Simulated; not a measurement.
**TiB2: stress in a strained cell**

Aim: deform TiB2 (zz strain of +1 %) and compute stress, forces and field gradients with LAPW, PAW and all-electron datasets made for the crystal.

Program: an electronic-structure code. Level of theory: DFT PBE, scalar-relativistic. These are calculated values, not measurements.

## (1) Starting point

Symmetry: P6/mmm, No. 191, hexagonal system. The conventional cell has a = 3.029 Å, b = 3.029 Å, c = 3.228 Å, α = 90.00°, β = 90.00°, γ = 120.00°. Around Ti (site symmetry 6/mmm) lie 12 B at 2.38 Å. B (site symmetry -6m2) is surrounded by 3 B at 1.75 Å and 6 Ti at 2.38 Å.

As a file:

```cif
data_structure
_symmetry_space_group_name_H-M 'P 1'
_symmetry_Int_Tables_number 1
_cell_length_a 3.0292
_cell_length_b 3.0292
_cell_length_c 3.2284
_cell_angle_alpha 90.000
_cell_angle_beta 90.000
_cell_angle_gamma 120.000
_cell_volume 25.66
loop_
_atom_site_label
_atom_site_type_symbol
_atom_site_fract_x
_atom_site_fract_y
_atom_site_fract_z
_atom_site_occupancy
Ti1 Ti 0.00000 0.00000 0.00000 1
B1 B 0.33333 0.66667 0.50000 1
B2 B 0.66667 0.33333 0.50000 1
```

Atoms are numbered in the order of the input: Ti1, B2, B3.

## (2) After the deformation

Space group P6/mmm before, P6/mmm after.

## (3) Full-potential LAPW

input.yaml reads:

```yaml
crystal:
  lattice:
    - [3.0291982016, 0.0, 0.0]
    - [-1.5145991008, 2.6233625957, 0.0]
    - [0.0, 0.0, 3.260684]
  atoms:
    - { symbol: Ti, position: [0.0, 0.0, 0.0] }
    - { symbol: B, position: [0.3333333333, 0.6666666667, 0.5] }
    - { symbol: B, position: [0.6666666667, 0.3333333333, 0.5] }
kpoints:
  mp_grid: { grid: [15, 15, 13] }
  band_path:
    path:
      - [0.0, 0.0, 0.0]
      - [0.5, 0.0, 0.0]
      - [0.3333333333, 0.3333333333, 0.0]
      - [0.0, 0.0, 0.0]
      - [0.0, 0.0, 0.5]
      - [0.5, 0.0, 0.5]
      - [0.3333333333, 0.3333333333, 0.5]
      - [0.0, 0.0, 0.5]
      - [0.5, 0.0, 0.5]
    npoints: 5
scf:
  occupations: { method: fermi_dirac, width: 0.08 }
hamiltonian:
  xc: pbe
  pseudopotentials: { kind: all_electron, lapw: { basis_error: 0.001 } }
output:
  forces: true
  stress: true
  eigenvalues: true
```

Run with:

```bash
> dft run input.yaml --threads 1 --pin off --max-ram 6144MiB --backend cpu --events-out ev --progress --plain --runs-dir out
```

Output (excerpt; [...] marks lines left out):

```text
LAPW: plane waves up to 9.020 Å⁻¹, error target 1.0e-3 eV per atom; small_component_spin mean_spin; B in spheres of 0.874 Å, 5 of its electrons in bands, Dirac shells []; Ti in spheres of 1.242 Å, 18 of its electrons in bands, Dirac shells []
[...]
Pseudopotentials: kind: all_electron
Pseudopotential: Ti, LAPW, valence charge 18, Koelling and Harmon's equation, gaussian nucleus
Pseudopotential: B, LAPW, valence charge 5, Koelling and Harmon's equation, gaussian nucleus
Functional definition: PBE
[...]
Crystal: 3 atoms, lattice volume = 25.912 Å³
Basis set: ecut = 309.9649215107234 eV, 327 PW (Γ), exchange–correlation at level 2
Bands: 18, of which v1, the nominal top of the filled ones, is band 14 counted from 1 (13 counted from 0)
Symmetry: 24 space group operations
Space group: P6/mmm (ITA 191), of the structure as read, at distance tolerance 3.0e-5 Å
k-points: 189 of 2925
[...]
SCF iter   1: F=—  HF=-24590.708372 eV  |F-HF|=—  |Δ(HF+E_count)|=         —  Δρ=9.90e-2  dr2=4.50e0  ethr=1.60e-2  ⟨swp⟩=2.0  Hψ=22240  notcnv=0
[...]
the basis was enlarged: its passes take 84.6 KiB over the memory plan, 1 of 1 planned eigensolver slots
[...]
SCF iter   7: F=-24588.911139 eV  HF=-24588.911139 eV  |F-HF|=1.33e-8  |Δ(HF+E_count)|=   1.01e-7  Δρ=6.36e-6  dr2=1.04e-8  ethr=5.52e-10  ⟨swp⟩=3.0  Hψ=10174  notcnv=0
[...]
NSCF: frozen V_eff on 41 k-points
SCF converged after 7 iterations
Free energy (F): -24588.911139 eV
[...]
E sigma→0 (E₀):  -24588.907098 eV
Entropy (-TS):   -0.008082 eV (-2.694 meV/atom)
Fermi energy:    15.480366 eV
[...]
--- Forces (eV/Å), atoms counted from 1 ---
  atom   1  Ti    -0.00000000     0.00000000     0.00000000
  atom   2  B     -0.00000000    -0.00000000     0.00000000
  atom   3  B     -0.00000000     0.00000000     0.00000000
[...]
--- Stress (GPa, compression-positive) ---
       -0.401129       0.000000       0.000000
        0.000000      -0.401129       0.000000
        0.000000       0.000000      -4.796727
  P = ⅓ Tr σ = -1.8663 GPa (-18.663 kbar)
--- Band table (eV; the first three rows and the last of 189) ---
  k-point 0: bands = ["-423.0949", "-423.0549", "-423.0549", "-157.5466", "-157.5297", "-41.5041", "-17.8675", "-17.5462", "-17.5462", "1.9899", "12.9399", "12.9399", "13.0209", "13.3415", "17.3240", "17.3240", "19.0068", "19.0068"]
[...]
```

Wall time 29 s (1 thread of Arm Neoverse V1, shared host); peak memory 0.52 GiB.

This run gives: pressure -1.87 GPa; no gap.

## (4) PAW on the default files

input.yaml reads:

```yaml
crystal:
  lattice:
    - [3.0291982016, 0.0, 0.0]
    - [-1.5145991008, 2.6233625957, 0.0]
    - [0.0, 0.0, 3.260684]
  atoms:
    - { symbol: Ti, position: [0.0, 0.0, 0.0] }
    - { symbol: B, position: [0.3333333333, 0.6666666667, 0.5] }
    - { symbol: B, position: [0.6666666667, 0.3333333333, 0.5] }
kpoints:
  mp_grid: { grid: [15, 15, 13] }
scf:
  occupations: { method: fermi_dirac, width: 0.08 }
hamiltonian:
  xc: pbe
  pseudopotentials: { kind: paw }
output:
  forces: true
  stress: true
  eigenvalues: true
  efg: { contact_densities: true }
```

Run with:

```bash
> dft run input.yaml --threads 1 --pin off --max-ram 6144MiB --backend cpu --events-out ev --progress --plain --runs-dir out
```

Output (excerpt; [...] marks lines left out):

```text
[...]
Pseudopotentials: kind: paw
Pseudopotential: Ti, paw, valence charge 12, recommended cutoff 420 eV (normal)
Pseudopotential: B, paw, valence charge 3, recommended cutoff 420 eV (normal)
[... 1 set-up line as earlier in the session ...]
[...]
Crystal: 3 atoms, lattice volume = 25.912 Å³
Basis set: ecut = 420 eV, 515 PW (Γ), exchange–correlation on 48×48×48 points (8 copies of the dense FFT grid, shifted against one another)
Bands: 13, of which v1, the nominal top of the filled ones, is band 9 counted from 1 (8 counted from 0)
[... 2 set-up lines as earlier in the session ...]
k-points: 189 of 2925
[...]
SCF iter   1: F=—  HF=-2814.693860 eV  |F-HF|=—  |Δ(HF+E_count)|=         —  Δρ=2.85e-3  dr2=1.68e-3  ethr=1.77e-3  ⟨swp⟩=4.4  Hψ=11945  notcnv=0
[...]
--- Stress (GPa, compression-positive) ---
       -0.386298       0.000000       0.000000
        0.000000      -0.386298       0.000000
        0.000000       0.000000      -4.835473
  P = ⅓ Tr σ = -1.8694 GPa (-18.694 kbar)
--- PAW observables at the nuclei: V_zz in 10²¹ V/m², potentials from the cell's mean, atoms counted from 1 ---
  atom   1  Ti V_zz =    +2.152337   η = 0.0000   by run symmetry: allowed
            electrostatic potential = -2532.743673 V   contact ρ = 56782.956676 e/Å³
  atom   2  B  V_zz =    +0.346969   η = 0.0000   by run symmetry: allowed
            electrostatic potential = -331.388932 V   contact ρ = 486.226582 e/Å³
  atom   3  B  V_zz =    +0.346969   η = 0.0000   by run symmetry: allowed
            electrostatic potential = -331.388932 V   contact ρ = 486.226582 e/Å³
--- Band table (eV; the first three rows and the last of 189) ---
  k-point 0: bands = ["-41.9524", "-18.3161", "-17.9927", "-17.9927", "1.5372", "12.4898", "12.4898", "12.5707", "12.8908", "16.8723", "16.8723", "18.5561", "18.5561"]
[...]
```

Run time: 5.6 s. Hardware: 1 thread of Arm Neoverse V1, shared host; peak memory 0.37 GiB.

Read from it: pressure -1.87 GPa; no gap; Vzz Ti1 2.15 (η = 0.00), B2 0.35 (η = 0.00) (10²¹ V/m²).

## (5) All-electron PAW on datasets made for the crystal

input.yaml: that of step 4 with these lines changed.

```diff
@@ -15,3 +15,3 @@
   xc: pbe
-  pseudopotentials: { kind: paw }
+  pseudopotentials: { kind: all_electron, datasets: crystal }
 output:
```

Run with:

```bash
> dft run input.yaml --threads 1 --pin off --max-ram 6144MiB --backend cpu --events-out ev --progress --plain --runs-dir out
```

Output:

```text
hamiltonian.pseudopotentials.datasets: crystal makes datasets for this crystal and solves the spheres of its atoms anew in each pass: cutoff 360.0 eV, the density's 1440.0 eV; for an error of 0.50 meV an atom under PBE, 1.5 meV for the cell; an energy difference from a run of another recipe may be off by several times the error for the cell, under r2SCAN by more, where some 0.1 meV an atom stays at smaller errors; B in spheres of 0.873 Å, 3 of its electrons in bands; Ti in spheres of 1.376 Å, 4 of its electrons in bands, 8 on its site; only band paths and densities of states list, in semicore columns, the levels of the semicore shells that are solved separately: 3s of Ti, 3p of Ti
Engine: dft
[... 1 set-up line as earlier in the session ...]
Pseudopotential: Ti, paw, valence charge 12, recommended cutoff 360 eV (normal), Koelling and Harmon's equation, gaussian nucleus
Pseudopotential: B, paw, valence charge 3, recommended cutoff 360 eV (normal), Koelling and Harmon's equation, gaussian nucleus
[... 1 set-up line as earlier in the session ...]
  parameter kappa = 0.804
  parameter beta = 0.06672455060314922
  exchange = pbe_x(kappa = kappa, mu = beta*pi^2/3)
  correlation = pbe_c(beta = beta)
Crystal: 3 atoms, lattice volume = 25.912 Å³
Basis set: ecut = 360 eV, 395 PW (Γ), exchange–correlation on 40×40×48 points (8 copies of the dense FFT grid, shifted against one another)
Bands: 9, of which v1, the nominal top of the filled ones, is band 5 counted from 1 (4 counted from 0)
[... 2 set-up lines as earlier in the session ...]
k-points: 189 of 2925
Non-local potential: Ti, projectors of the file, l = 0: 1, l = 1: 1, l = 2: 2
Non-local potential: B, projectors of the file, l = 0: 1, l = 1: 1
PAW form: soft (Blöchl's): semilocal exchange-correlation on the pseudo side does not see the compensation charge
PAW one-centre angular grid: Ti, 590 points (default); XC on its mesh's 1951 points in the sphere
PAW one-centre angular grid: B, 110 points (default); XC on its mesh's 1931 points in the sphere
Initial density: superposition of atomic densities (neutral atoms: chi_scale 0, normalization atom)
Initial wavefunctions: pseudopotential atomic-orbital guess
Functional: x = pbe(κ = 0.804, μ = 0.2195149727645171), c = pbe(β = 0.06672455060314922)
iter 1 solved again at ethr=6.09e-2 eV; its pass at ethr=1.00e-1 eV (dr2=6.09e0 eV) is discarded
SCF iter   1: F=—  HF=-24590.489220 eV  |F-HF|=—  |Δ(HF+E_count)|=         —  Δρ=1.26e-1  dr2=6.85e0  ethr=6.09e-2  ⟨swp⟩=2.0  Hψ=10726  notcnv=0
preconditioner: auto → none  [metal: Δε(μ)=0.108 eV  Ē_g=9.740 eV  σ=0.080 eV  W_gap=0.32  n_scr=2 (ndim 8)  ℏωp=23.1 eV  f_vac=0.000  D(μ)=0.35/eV (n_scr^D=0)  sad-step TF]
SCF iter   2: F=—  HF=-24589.039467 eV  |F-HF|=—  |Δ(HF+E_count)|=    1.45e0  Δρ=4.06e-2  dr2=7.07e-1  ethr=6.09e-2  ⟨swp⟩=3.2  Hψ=4002  notcnv=0  defer=10
iter 3 solved again at ethr=7.04e-4 eV; its pass at ethr=7.07e-3 eV (dr2=7.04e-2 eV) is discarded
SCF iter   3: F=—  HF=-24588.936836 eV  |F-HF|=—  |Δ(HF+E_count)|=   1.03e-1  Δρ=1.50e-2  dr2=7.42e-2  ethr=7.04e-4  ⟨swp⟩=2.1  Hψ=9416  notcnv=0  defer=6
SCF iter   4: F=—  HF=-24588.922125 eV  |F-HF|=—  |Δ(HF+E_count)|=   1.47e-2  Δρ=9.95e-3  dr2=5.02e-2  ethr=7.04e-4  ⟨swp⟩=3.9  Hψ=5319  notcnv=0
SCF iter   5: F=—  HF=-24588.909977 eV  |F-HF|=—  |Δ(HF+E_count)|=   1.21e-2  Δρ=3.33e-3  dr2=5.33e-3  ethr=5.02e-4  ⟨swp⟩=2.0  Hψ=3312  notcnv=0
SCF iter   6: F=—  HF=-24588.911965 eV  |F-HF|=—  |Δ(HF+E_count)|=   1.99e-3  Δρ=1.12e-3  dr2=5.53e-4  ethr=5.33e-5  ⟨swp⟩=3.5  Hψ=3222  notcnv=0
SCF iter   7: F=—  HF=-24588.911913 eV  |F-HF|=—  |Δ(HF+E_count)|=   5.22e-5  Δρ=1.51e-4  dr2=5.06e-6  ethr=5.53e-6  ⟨swp⟩=3.0  Hψ=4475  notcnv=0  defer=1
SCF iter   8: F=—  HF=-24588.911927 eV  |F-HF|=—  |Δ(HF+E_count)|=   1.37e-5  Δρ=1.22e-4  dr2=5.40e-6  ethr=5.06e-8  ⟨swp⟩=3.9  Hψ=3960  notcnv=0
SCF iter   9: F=—  HF=-24588.911926 eV  |F-HF|=—  |Δ(HF+E_count)|=   8.76e-7  Δρ=7.45e-5  dr2=2.07e-6  ethr=5.06e-8  ⟨swp⟩=2.0  Hψ=2704  notcnv=0
SCF iter  10: F=—  HF=-24588.911926 eV  |F-HF|=—  |Δ(HF+E_count)|=   4.15e-7  Δρ=1.92e-5  dr2=1.16e-7  ethr=2.07e-8  ⟨swp⟩=3.0  Hψ=2965  notcnv=0
SCF iter  11: F=-24588.911926 eV  HF=-24588.911926 eV  |F-HF|=7.08e-9  |Δ(HF+E_count)|=   2.18e-8  Δρ=4.99e-6  dr2=7.68e-9  ethr=1.16e-9  ⟨swp⟩=3.3  Hψ=3111  notcnv=0
SCF 1 converged in 11 iterations: F = -24588.911937 eV  dr2 = 7.68e-9
  Residual-converged pass: ⟨swp⟩=3.8  Hψ=3969  notcnv=0  max |occ|·‖R‖ = 6.4e-6 eV (tolerance 6.5e-6 eV)  dr2=7.38e-9  dr2_onsite=2.06e-9  max |Δocc| = 4.9e-9
SCF converged after 11 iterations
Free energy (F): -24588.911937 eV
Harris-Foulkes:  -24588.911937 eV  (|F-HF|=7.08e-9)
Internal energy: -24588.903856 eV  (E = F + TS)
E sigma→0 (E₀):  -24588.907896 eV
Entropy (-TS):   -0.008081 eV (-2.694 meV/atom)
Past the cutoff: the bands carry plane waves up to 1.75 times it, of which those up to 1.5 times it add -0.000719 eV an atom, each by itself; the spheres take 0.000133 eV an atom off the energy for waves past 1.75 times it
By the cutoff:   a pressure is off by up to 0.008 GPa (1.2 times the spheres' own share and the shells' term, over an atom's volume, and 0.004 GPa: a bound that held against runs at twice the plane waves)
Past the cutoffs: a stress includes 0.0044 GPa for waves and charges beyond them, in addition to the slope of what the spheres take
In the spheres:  the bands' charges fall short by 5.6e-7 e at most (sound up to 1e-3), those of shells solved beside the bands by 5.5e-7 e (sound up to 5e-4)
Fermi energy:    15.480317 eV
--- Per-component energies (eV) ---
  The terms above E_closure are by the made datasets' own strengths, without shells solved beside the bands.
--- Forces (eV/Å), atoms counted from 1 ---
  atom   1  Ti     0.00000000     0.00000000     0.00000000
  atom   2  B      0.00000000    -0.00000000     0.00000000
  atom   3  B     -0.00000000     0.00000000     0.00000000
  max |Σ_I F_I| component: 5.55e-17 eV/Å
--- Stress (GPa, compression-positive) ---
       -0.400225      -0.000000       0.000000
       -0.000000      -0.400225       0.000000
        0.000000       0.000000      -4.792089
  P = ⅓ Tr σ = -1.8642 GPa (-18.642 kbar)
  It holds what live shells' own plane waves past their cutoff add
--- PAW observables at the nuclei: V_zz in 10²¹ V/m², potentials from the cell's mean, atoms counted from 1 ---
  atom   1  Ti V_zz =    +2.216069   η = 0.0000   by run symmetry: allowed
            electrostatic potential = -2532.621997 V   contact ρ = 56830.409922 e/Å³
  atom   2  B  V_zz =    +0.378124   η = 0.0000   by run symmetry: allowed
            electrostatic potential = -331.406288 V   contact ρ = 486.248778 e/Å³
  atom   3  B  V_zz =    +0.378124   η = 0.0000   by run symmetry: allowed
            electrostatic potential = -331.406288 V   contact ρ = 486.248778 e/Å³
--- Band table (eV; the first three rows and the last of 189) ---
  k-point 0: bands = ["1.9899", "12.9398", "12.9398", "13.0209", "13.3416", "17.3240", "17.3240", "19.0065", "19.0065"]
  k-point 1: bands = ["2.0664", "12.1898", "13.0005", "13.0005", "14.0912", "17.1341", "17.1341", "18.8740", "18.8740"]
  k-point 2: bands = ["2.2889", "11.1718", "13.1811", "13.1811", "14.8875", "16.7011", "16.7011", "18.5002", "18.5002"]
  k-point 188: bands = ["6.9378", "6.9378", "9.6922", "12.3432", "12.3432", "17.8897", "19.4769", "19.4769", "20.0086"]
  guard bands above this table: 0 of the run's 9 bands, where the rule asks 2: the bands that hold charge and the lowest empty level above them stay in the table. A level can be missing at the table's top as with no guard band: raise scf.n_extra_bands
```

Wall time 19 s (1 thread of Arm Neoverse V1, shared host); peak memory 0.58 GiB.

Result: pressure -1.86 GPa; no gap; Vzz Ti1 2.22 (η = 0.00), B2 0.38 (η = 0.00) (10²¹ V/m²).

## (6) Stress and forces compared

Stress (GPa, compression positive):

| method | xx | yy | zz | yz | xz | xy |
| --- | --- | --- | --- | --- | --- | --- |
| LAPW | -0.40 | -0.40 | -4.80 | 0.00 | 0.00 | 0.00 |
| PAW | -0.39 | -0.39 | -4.84 | 0.00 | 0.00 | 0.00 |
| crystal datasets | -0.40 | -0.40 | -4.79 | 0.00 | 0.00 | 0.00 |

| method | pressure (GPa) | Vzz Ti1 (10²¹ V/m²) | Vzz B2 (10²¹ V/m²) | SCF cycles, all passes |
| --- | --- | --- | --- | --- |
| LAPW | -1.87 | – | – | 7 |
| PAW | -1.87 | 2.15 | 0.35 | 6 |
| crystal datasets | -1.86 | 2.22 | 0.38 | 11 |

## (7) Results

| quantity | value |
| --- | --- |
| pressure | LAPW -1.87, PAW -1.87, crystal datasets -1.86 GPa |
| largest shear or deviatoric stress (LAPW) | 2.93 GPa |

In words: The largest part of the stress beyond the pressure is 2.93 GPa in size, in the zz component; the atoms are carried along and not relaxed. No run of the undeformed cell stands beside it, so the pressure holds what the given cell had before the change. PAW: stress within 0.04 GPa of LAPW. Crystal datasets: stress within 0.01 GPa of LAPW.
